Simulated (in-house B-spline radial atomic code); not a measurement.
# Yb⁶⁺: ionisation energy by several methods

How far do functionals differ on the ionisation energy of Yb⁶⁺? Each run solves Yb⁶⁺ and then the next ion ([Kr] 4d10 4f12 5s2 5p3).

Program: in-house B-spline radial atomic code version 1. Level of theory: scalar-relativistic (X2C), several functionals, spin-polarised, exact exchange averaged over the configuration; spherical all-electron atom at the radial basis limit. These are calculated values, not measurements, unless marked.

### 1 Starting point

```
element       : ytterbium (Z = 70)
charge        : +6
electrons     : 64
configuration : [Kr] 4d10 4f12 5s2 5p4
nucleus       : Fermi, rms radius 5.311 fm
```

Outer shells as boxes (Hund's rule):

[Kr] 4d10 4f12 5s2 5p4
```
[Kr] core
4d [↑↓][↑↓][↑↓][↑↓][↑↓]
4f [↑↓][↑↓][↑↓][↑↓][↑↓][↑ ][↑ ]
5s [↑↓]
5p [↑↓][↑ ][↑ ]
```

Where spins are not typed, each open shell is filled with up spins first.

### 2 ωB97X, a range-separated hybrid

The run's settings:

```ini
Z = 70
electrons = 64.0
configuration = [Kr] 4d10 4f12 5s2 5p4
hamiltonian = x2c
method = wb97x
spin_polarised = True
nucleus = fermi
rms_radius = 5.3108
mass_number = 174
atomic_mass = 173.938867545
speed_of_light = 137.035999084
exact_exchange = averaged over the configuration
```

Started as:

```
$ python run_scf.py task.json out
```

task.json lists these runs, among others, and the program works through them in turn.

Main fields of the result record, rounded:

```text
{
  "status": "converged",
  "scf [iteration, energy, orbital gradient]": [
    [1, -14000.9304681, 0.96],
    [2, -14013.3826818, 1.53],
    [3, -14049.8649568, 0.277],
    [4, -14050.702557, 0.0935],
    [5, -14050.8158105, 0.031],
    [6, -14050.8227425, 0.0109],
    [7, -14050.8253258, 0.00413],
    [8, -14050.8255838, 0.000263],
    [9, -14050.8255853, 1.34e-05],
    [10, -14050.8255853, 1.2e-06],
    [11, -14050.8255853, 7.97e-08]
  ],
  "energy [hartree]": {"total": -14050.8255853, "kinetic": 15618.9028369, "nuclear": -34694.2907189, "coulomb": 5319.26085104, "exact_exchange": -54.1408237206, "xc": -240.557730624},
  "orbitals [hartree, bohr; first row names the columns]": [
    ["name", "occ", "eps", "<r>", "<r^2>", "<1/r>", "r_max"],
    ["1s up", 1.0, -2250.7467, 0.018891, 0.00049765, 87.646, 0.011459],
    ["1s down", 1.0, -2250.7384, 0.018891, 0.00049764, 87.647, 0.011459],
    ["2s up", 1.0, -385.07897, 0.082578, 0.0081228, 20.374, 0.070417],
    ["2s down", 1.0, -385.07331, 0.082577, 0.0081225, 20.374, 0.070417],
    ["2p up", 3.0, -340.6665, 0.073643, 0.0066399, 17.46, 0.057027],
    ["2p down", 3.0, -340.65776, 0.073643, 0.0066398, 17.46, 0.057028],
    ["3s up", 1.0, -89.955953, 0.21622, 0.053578, 7.3341, 0.19956],
    ["3s down", 1.0, -89.909424, 0.21615, 0.053544, 7.3367, 0.19953],
    ["3p up", 3.0, -76.461616, 0.21556, 0.05397, 6.5492, 0.19639],
    ["3p down", 3.0, -76.411879, 0.21548, 0.05393, 6.5517, 0.19637],
    ["3d up", 5.0, -59.594842, 0.1961, 0.045126, 6.1268, 0.16024],
    ["3d down", 5.0, -59.553325, 0.196, 0.045072, 6.1294, 0.1602],
    ["4s up", 1.0, -20.76335, 0.48724, 0.26823, 3.0355, 0.45545],
    ["4s down", 1.0, -20.667485, 0.48731, 0.26825, 3.0336, 0.45553],
    ["4p up", 3.0, -16.290169, 0.51621, 0.30334, 2.7081, 0.47585],
    ["4p down", 3.0, -16.192006, 0.51633, 0.30341, 2.7061, 0.476],
    ["4d up", 5.0, -10.281819, 0.5569, 0.35976, 2.3815, 0.49093],
    ["4d down", 5.0, -10.175819, 0.5564, 0.3589, 2.3819, 0.49101],
    ["4f up", 7.0, -3.6799958, 0.67716, 0.57174, 1.8705, 0.47696],
    ["4f down", 5.0, -3.5827587, 0.67655, 0.57154, 1.8728, 0.47726],
    ["5s up", 1.0, -5.3128931, 1.1385, 1.4477, 1.1851, 1.0441],
    ["5s down", 1.0, -5.148092, 1.1422, 1.4591, 1.1826, 1.0428],
    ["5p up", 3.0, -4.1145629, 1.279, 1.8312, 1.025, 1.1615],
    ["5p down", 1.0, -4.0012008, 1.2921, 1.8718, 1.0145, 1.1669]
  ],
  "sum_r [bohr^k]": {"-1": 511.1007, "1": 29.50197, "2": 24.02097},
  "ionisation_energy [hartree]": 4.12232555
}
```

It took 4.8 s on 1 thread, shared host.

The run also solves the next ion with the same method; the record keeps the difference, ionisation_energy.

### 3 PBE0, a global hybrid

Settings: those of step 2 with these lines changed.

```diff
@@ -4,3 +4,3 @@
 hamiltonian = x2c
-method = wb97x
+method = pbe0
 spin_polarised = True
```

Result record:

```text
{
  "status": "converged",
  "iterations": 10,
  "energy [hartree]": {"total": -14049.7871946, "kinetic": 15616.7521132, "nuclear": -34691.9056638, "coulomb": 5319.23806878, "exact_exchange": -72.0873671626, "xc": -221.784345655},
  "orbitals [hartree, bohr; first row names the columns]": [
    ["name", "occ", "eps", "<r>"],
    ["1s up", 1.0, -2252.5073, 0.018892],
    ["1s down", 1.0, -2252.4982, 0.018892],
    ["2s up", 1.0, -385.69903, 0.082574],
    ["2s down", 1.0, -385.69316, 0.082573],
    ["2p up", 3.0, -341.19651, 0.073644],
    ["2p down", 3.0, -341.18717, 0.073644],
    ["3s up", 1.0, -90.194023, 0.21616],
    ["3s down", 1.0, -90.143762, 0.2161],
    ["3p up", 3.0, -76.647554, 0.21551],
    ["3p down", 3.0, -76.593018, 0.21543],
    ["3d up", 5.0, -59.703344, 0.19611],
    ["3d down", 5.0, -59.656689, 0.19599],
    ["4s up", 1.0, -20.817188, 0.48727],
    ["4s down", 1.0, -20.709083, 0.48733],
    ["4p up", 3.0, -16.318163, 0.51616],
    ["4p down", 3.0, -16.205509, 0.51631],
    ["4d up", 5.0, -10.264147, 0.55692],
    ["4d down", 5.0, -10.142465, 0.55645],
    ["4f up", 7.0, -3.6093814, 0.67703],
    ["4f down", 5.0, -3.5066434, 0.67566],
    ["5s up", 1.0, -5.2330763, 1.1388],
    ["5s down", 1.0, -5.0535831, 1.141],
    ["5p up", 3.0, -4.0322661, 1.2828],
    ["5p down", 1.0, -3.9032719, 1.2919]
  ],
  "sum_r [bohr^k]": {"-1": 511.0589, "1": 29.50687, "2": 24.04379},
  "ionisation_energy [hartree]": 4.11581506
}
```

Wall time 1.4 s (1 thread, shared host).

### 4 LC-ωPBE, a range-separated hybrid

Settings: those of step 3 with these lines changed.

```diff
@@ -4,3 +4,3 @@
 hamiltonian = x2c
-method = pbe0
+method = lc_wpbe
 spin_polarised = True
```

Result record:

```text
{
  "status": "converged",
  "iterations": 11,
  "energy [hartree]": {"total": -14049.7913683, "kinetic": 15617.8672526, "nuclear": -34691.6202064, "coulomb": 5317.61538989, "exact_exchange": -13.63307556, "xc": -280.020728792},
  "orbitals [hartree, bohr; first row names the columns]": [
    ["name", "occ", "eps", "<r>"],
    ["1s up", 1.0, -2247.3499, 0.018892],
    ["1s down", 1.0, -2247.3429, 0.018892],
    ["2s up", 1.0, -383.76158, 0.082589],
    ["2s down", 1.0, -383.75741, 0.082589],
    ["2p up", 3.0, -339.54689, 0.073639],
    ["2p down", 3.0, -339.54037, 0.073639],
    ["3s up", 1.0, -89.387733, 0.21628],
    ["3s down", 1.0, -89.347152, 0.21622],
    ["3p up", 3.0, -75.987673, 0.2156],
    ["3p down", 3.0, -75.946263, 0.21553],
    ["3d up", 5.0, -59.23628, 0.19611],
    ["3d down", 5.0, -59.203541, 0.19603],
    ["4s up", 1.0, -20.546189, 0.48723],
    ["4s down", 1.0, -20.464274, 0.48726],
    ["4p up", 3.0, -16.11772, 0.51626],
    ["4p down", 3.0, -16.036854, 0.51629],
    ["4d up", 5.0, -10.178477, 0.55701],
    ["4d down", 5.0, -10.093331, 0.5565],
    ["4f up", 7.0, -3.6648549, 0.67952],
    ["4f down", 5.0, -3.5727382, 0.67788],
    ["5s up", 1.0, -5.3173633, 1.1393],
    ["5s down", 1.0, -5.1718767, 1.139],
    ["5p up", 3.0, -4.1338098, 1.2813],
    ["5p down", 1.0, -4.0224377, 1.2891]
  ],
  "sum_r [bohr^k]": {"-1": 511.0626, "1": 29.52836, "2": 24.08957},
  "ionisation_energy [hartree]": 4.1272299
}
```

Run time: 4.9 s. Hardware: 1 thread, shared host.

### 5 BHandHLYP, a global hybrid

Settings: those of step 4 with these lines changed.

```diff
@@ -4,3 +4,3 @@
 hamiltonian = x2c
-method = lc_wpbe
+method = bhandhlyp
 spin_polarised = True
```

Result record:

```text
{
  "status": "converged",
  "iterations": 11,
  "energy [hartree]": {"total": -14049.8931222, "kinetic": 15616.5154656, "nuclear": -34692.5002012, "coulomb": 5319.74133756, "exact_exchange": -144.204900133, "xc": -149.444824044},
  "orbitals [hartree, bohr; first row names the columns]": [
    ["name", "occ", "eps", "<r>"],
    ["1s up", 1.0, -2258.0704, 0.01889],
    ["1s down", 1.0, -2258.0593, 0.01889],
    ["2s up", 1.0, -387.87443, 0.082553],
    ["2s down", 1.0, -387.86716, 0.082552],
    ["2p up", 3.0, -343.05983, 0.073646],
    ["2p down", 3.0, -343.04795, 0.073647],
    ["3s up", 1.0, -91.217076, 0.21602],
    ["3s down", 1.0, -91.157231, 0.21595],
    ["3p up", 3.0, -77.516713, 0.21541],
    ["3p down", 3.0, -77.449027, 0.21533],
    ["3d up", 5.0, -60.375693, 0.19611],
    ["3d down", 5.0, -60.315042, 0.19595],
    ["4s up", 1.0, -21.302387, 0.48732],
    ["4s down", 1.0, -21.166514, 0.48742],
    ["4p up", 3.0, -16.730947, 0.51609],
    ["4p down", 3.0, -16.585261, 0.51646],
    ["4d up", 5.0, -10.559995, 0.55712],
    ["4d down", 5.0, -10.398249, 0.55663],
    ["4f up", 7.0, -3.7500152, 0.67393],
    ["4f down", 5.0, -3.6371505, 0.67368],
    ["5s up", 1.0, -5.3625146, 1.1425],
    ["5s down", 1.0, -5.1256929, 1.1455],
    ["5p up", 3.0, -4.1103036, 1.2862],
    ["5p down", 1.0, -3.9707825, 1.2979]
  ],
  "sum_r [bohr^k]": {"-1": 511.0631, "1": 29.50053, "2": 24.04626},
  "ionisation_energy [hartree]": 4.10860754
}
```

It took 1.2 s on 1 thread, shared host.

### 6 HSE06, a range-separated hybrid

Settings: those of step 5 with these lines changed.

```diff
@@ -4,3 +4,3 @@
 hamiltonian = x2c
-method = bhandhlyp
+method = hse06
 spin_polarised = True
```

Result record:

```text
{
  "status": "converged",
  "iterations": 10,
  "energy [hartree]": {"total": -14049.5993103, "kinetic": 15616.7944714, "nuclear": -34691.6132074, "coulomb": 5318.93897481, "exact_exchange": -71.1362885483, "xc": -222.583260586},
  "orbitals [hartree, bohr; first row names the columns]": [
    ["name", "occ", "eps", "<r>"],
    ["1s up", 1.0, -2252.5154, 0.018891],
    ["1s down", 1.0, -2252.5064, 0.018891],
    ["2s up", 1.0, -385.67884, 0.082571],
    ["2s down", 1.0, -385.67322, 0.08257],
    ["2p up", 3.0, -341.15177, 0.073645],
    ["2p down", 3.0, -341.14264, 0.073645],
    ["3s up", 1.0, -90.181829, 0.21613],
    ["3s down", 1.0, -90.131818, 0.21607],
    ["3p up", 3.0, -76.627132, 0.2155],
    ["3p down", 3.0, -76.572766, 0.21542],
    ["3d up", 5.0, -59.679632, 0.19611],
    ["3d down", 5.0, -59.633216, 0.19599],
    ["4s up", 1.0, -20.805956, 0.48725],
    ["4s down", 1.0, -20.697568, 0.48732],
    ["4p up", 3.0, -16.304713, 0.51614],
    ["4p down", 3.0, -16.191836, 0.51629],
    ["4d up", 5.0, -10.247985, 0.55689],
    ["4d down", 5.0, -10.125929, 0.55643],
    ["4f up", 7.0, -3.5910912, 0.677],
    ["4f down", 5.0, -3.4880079, 0.67587],
    ["5s up", 1.0, -5.2128415, 1.1392],
    ["5s down", 1.0, -5.035114, 1.1418],
    ["5p up", 3.0, -4.0131615, 1.2837],
    ["5p down", 1.0, -3.8864725, 1.293]
  ],
  "sum_r [bohr^k]": {"-1": 511.057, "1": 29.5122, "2": 24.05866},
  "ionisation_energy [hartree]": 4.11659389
}
```

Run time: 3.4 s. Hardware: 1 thread, shared host.

### 7 All methods side by side

| method | rung | total energy (hartree) | ΔSCF (eV) | −ε highest (eV) | ΔSCF less tabulated (eV) |
| --- | --- | --- | --- | --- | --- |
| PBE0 | global hybrid | -14049.7872 | 112.00 | 95.42 (4f down) | -5.00 |
| BHandHLYP | global hybrid | -14049.8931 | 111.80 | 98.97 (4f down) | -5.20 |
| ωB97X | range-separated hybrid | -14050.8256 | 112.17 | 97.49 (4f down) | -4.83 |
| LC-ωPBE | range-separated hybrid | -14049.7914 | 112.31 | 97.22 (4f down) | -4.69 |
| HSE06 | range-separated hybrid | -14049.5993 | 112.02 | 94.91 (4f down) | -4.98 |

What this shows: The tabulated ionisation energy is 117 ± 6 eV (tabulated theoretical; NIST Atomic Spectra Database). LC-ωPBE comes nearest (-4.69 eV) and BHandHLYP is farthest (-5.20 eV, 4.4 %). The table's own uncertainty is as large as these misses, so the order means little. All methods miss on the same side by much the same amount, which points to something that they share. Relativistic terms that these runs lack can be as large as the gaps between close methods, so the nearest may be so by luck. Spin-orbit coupling is left out. Open shells are averaged (over orientations, and over spins where the run is restricted), while tables refer to the lowest levels. ΔSCF removes a 5p electron, which is never the highest level here, so the two columns refer to different electrons.

What each method cost (CPU seconds, one thread, shared host; runs marked * also made radial tables):

| method | CPU time | miss (eV) |
| --- | --- | --- |
| BHandHLYP | 1.2 s | -5.20 |
| PBE0 | 1.4 s | -5.00 |
| HSE06 | 3.4 s | -4.98 |
| ωB97X | 4.8 s | -4.83 |
| LC-ωPBE | 4.9 s | -4.69 |
